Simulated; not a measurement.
**Molecular dynamics of Cs₇Pb₂Br₁₂, charge -1**

Input file:

```yaml
crystal:
  lattice:
    - [6.865, 3.96351, 5.773333]
    - [-6.865, 3.96351, 5.773333]
    - [0.0, -7.927019, 5.773333]
  atoms:
    - { symbol: Cs, position: [1.13752537, 0.77944037, 0.40318405] }
    - { symbol: Cs, position: [0.11746689, 0.54369415, 0.83752923] }
    - { symbol: Cs, position: [0.86019688, 0.1936349, 0.46140337] }
    - { symbol: Cs, position: [0.36157459, 0.06730712, 0.69728116] }
    - { symbol: Cs, position: [0.77305479, 0.36056944, 0.06645111] }
    - { symbol: Cs, position: [0.35686137, 0.29100318, 0.11045849] }
    - { symbol: Cs, position: [0.58963066, 0.72209407, 0.99923328] }
    - { symbol: Pb, position: [-0.09901785, 0.00824327, -0.01520163] }
    - { symbol: Pb, position: [0.5506738, 0.58592968, 0.55899245] }
    - { symbol: Br, position: [-0.03016725, 0.20891708, 0.85729477] }
    - { symbol: Br, position: [1.01949104, 0.17766749, 0.19580549] }
    - { symbol: Br, position: [0.17911065, 0.89252165, 0.00082277] }
    - { symbol: Br, position: [0.57646549, 0.30526832, 0.33908422] }
    - { symbol: Br, position: [0.19518966, 0.33537524, 0.53440331] }
    - { symbol: Br, position: [0.44067601, 0.81391468, 0.26527442] }
    - { symbol: Br, position: [0.97336367, 0.62905793, 0.14880703] }
    - { symbol: Br, position: [-0.0355879, 0.90810727, 0.66280185] }
    - { symbol: Br, position: [0.5842675, 0.13943825, 0.98710702] }
    - { symbol: Br, position: [0.34678732, 0.75322667, 0.68666516] }
    - { symbol: Br, position: [0.79995689, 0.6054888, 0.47437318] }
    - { symbol: Br, position: [0.54635802, 0.47293046, 0.8112827] }
total_charge: -1
basis:
  ecutwfc: 420.0
kpoints:
  mp_grid: { grid: [1, 1, 1] }
hamiltonian:
  xc: pbe
scf:
  occupations: { method: fermi_dirac, width: 0.05 }
  lower_state_search: "off"
md:
  timestep: 3
  n_steps: 400
  ensemble: nve
  temperature: 1560.0
  initial_velocities: maxwell_boltzmann
  seed: 101652
```

Launched with:

```bash
$ dft run input.yaml --threads 2 --pin off --max-ram 5120MiB --backend cpu --events-out ev --progress --plain --runs-dir out
```

It goes on from the last frame of an earlier run, with new velocities.

Output, in part (step lines):

```
md step     0: t =     0.00 fs  T =  1560.0 K  F+E_penalty+E_count = -96928.34846280 eV  E_kin = 4.032912 eV  conserved = -96924.31555083 eV  (9 SCF iters)
md step     1: t =     3.00 fs  T =  1581.4 K  F+E_penalty+E_count = -96928.40397597 eV  E_kin = 4.088241 eV  conserved = -96924.31573544 eV  (7 SCF iters)
md step     2: t =     6.00 fs  T =  1613.6 K  F+E_penalty+E_count = -96928.48755896 eV  E_kin = 4.171518 eV  conserved = -96924.31604141 eV  (7 SCF iters)
md step     3: t =     9.00 fs  T =  1654.7 K  F+E_penalty+E_count = -96928.59411947 eV  E_kin = 4.277704 eV  conserved = -96924.31641510 eV  (7 SCF iters)
md step     4: t =    12.00 fs  T =  1702.2 K  F+E_penalty+E_count = -96928.71739217 eV  E_kin = 4.400594 eV  conserved = -96924.31679846 eV  (7 SCF iters)
md step     5: t =    15.00 fs  T =  1753.7 K  F+E_penalty+E_count = -96928.85082588 eV  E_kin = 4.533682 eV  conserved = -96924.31714414 eV  (3 SCF iters)
md step     6: t =    18.00 fs  T =  1806.8 K  F+E_penalty+E_count = -96928.98832267 eV  E_kin = 4.670899 eV  conserved = -96924.31742394 eV  (3 SCF iters)
md step     7: t =    21.00 fs  T =  1859.5 K  F+E_penalty+E_count = -96929.12470253 eV  E_kin = 4.807073 eV  conserved = -96924.31762943 eV  (3 SCF iters)
[... lines left out ...]
md step   400: t =  1200.00 fs  T =  2049.0 K  F+E_penalty+E_count = -96929.61403076 eV  E_kin = 5.297169 eV  conserved = -96924.31686137 eV  (7 SCF iters)
```

The steps, from the saved trajectory:

```tsv
time (fs)	T (K)	potential energy less start (eV)	conserved less start (meV/atom)
0	1560	0.000	0.00
39	2102	-1.404	-0.11
78	2039	-1.241	-0.09
117	1613	-0.136	-0.01
156	1852	-0.757	-0.11
195	1804	-0.632	-0.05
234	2047	-1.260	-0.06
273	2351	-2.046	-0.07
312	2235	-1.746	-0.07
351	1901	-0.881	-0.04
390	2001	-1.141	-0.07
429	2017	-1.184	-0.10
468	1562	-0.006	-0.08
507	1198	0.937	-0.01
546	1740	-0.467	-0.10
585	2176	-1.595	-0.15
624	1861	-0.779	-0.02
663	2121	-1.453	-0.10
702	2042	-1.248	-0.04
741	2172	-1.584	-0.09
780	2197	-1.649	-0.06
819	2241	-1.763	-0.09
858	1992	-1.116	-0.04
897	1774	-0.556	-0.08
936	1829	-0.697	-0.07
975	2091	-1.374	-0.11
1014	1613	-0.138	-0.02
1053	1606	-0.121	-0.06
1092	1900	-0.880	-0.07
1131	2161	-1.554	-0.07
1170	2208	-1.676	-0.07
```

The run went to its last step. The conserved energy stayed within 0.16 meV per atom of its start (net change -0.062 meV per atom), so the integration is sound. A run of 1.2 ps of so small a system gives no equilibrium averages. Limits of this set-up: coarse k mesh, a small cell, in which the defect meets its images, charged cell in a uniform background, uncorrected.

Mean squared displacements from the first frame to the last, about the centre of mass: Cs 3.01 Å², Pb 1.08 Å², Br 2.89 Å².

Last frame:

```xyz
21
Lattice="6.8650 3.9635 5.7733 -6.8650 3.9635 5.7733 0.0000 -7.9270 5.7733" Properties=species:S:1:pos:R:3
Cs 0.688 3.046 14.379
Cs -2.385 -3.358 8.396
Cs 3.150 1.458 10.500
Cs 2.049 -2.603 6.218
Cs 3.068 4.686 8.076
Cs 1.008 0.770 3.463
Cs -1.505 -4.112 12.576
Pb -0.074 -1.183 -1.215
Pb -0.627 0.643 9.835
Br -2.416 -5.581 5.157
Br 6.019 2.074 8.137
Br -4.678 4.034 5.617
Br 1.585 1.882 6.908
Br -0.742 -0.388 7.485
Br -3.760 2.090 9.036
Br 5.298 5.215 10.569
Br -5.421 -4.196 7.809
Br 4.091 -4.957 9.276
Br -2.522 -0.989 10.440
Br 0.710 3.881 10.673
Br 0.720 -2.246 10.348
```

Time of the run: 6.8 min on 2 threads of AMD EPYC 9R45 96-Core Processor (Zen 5), on a shared host, peak memory 0.92 GiB.
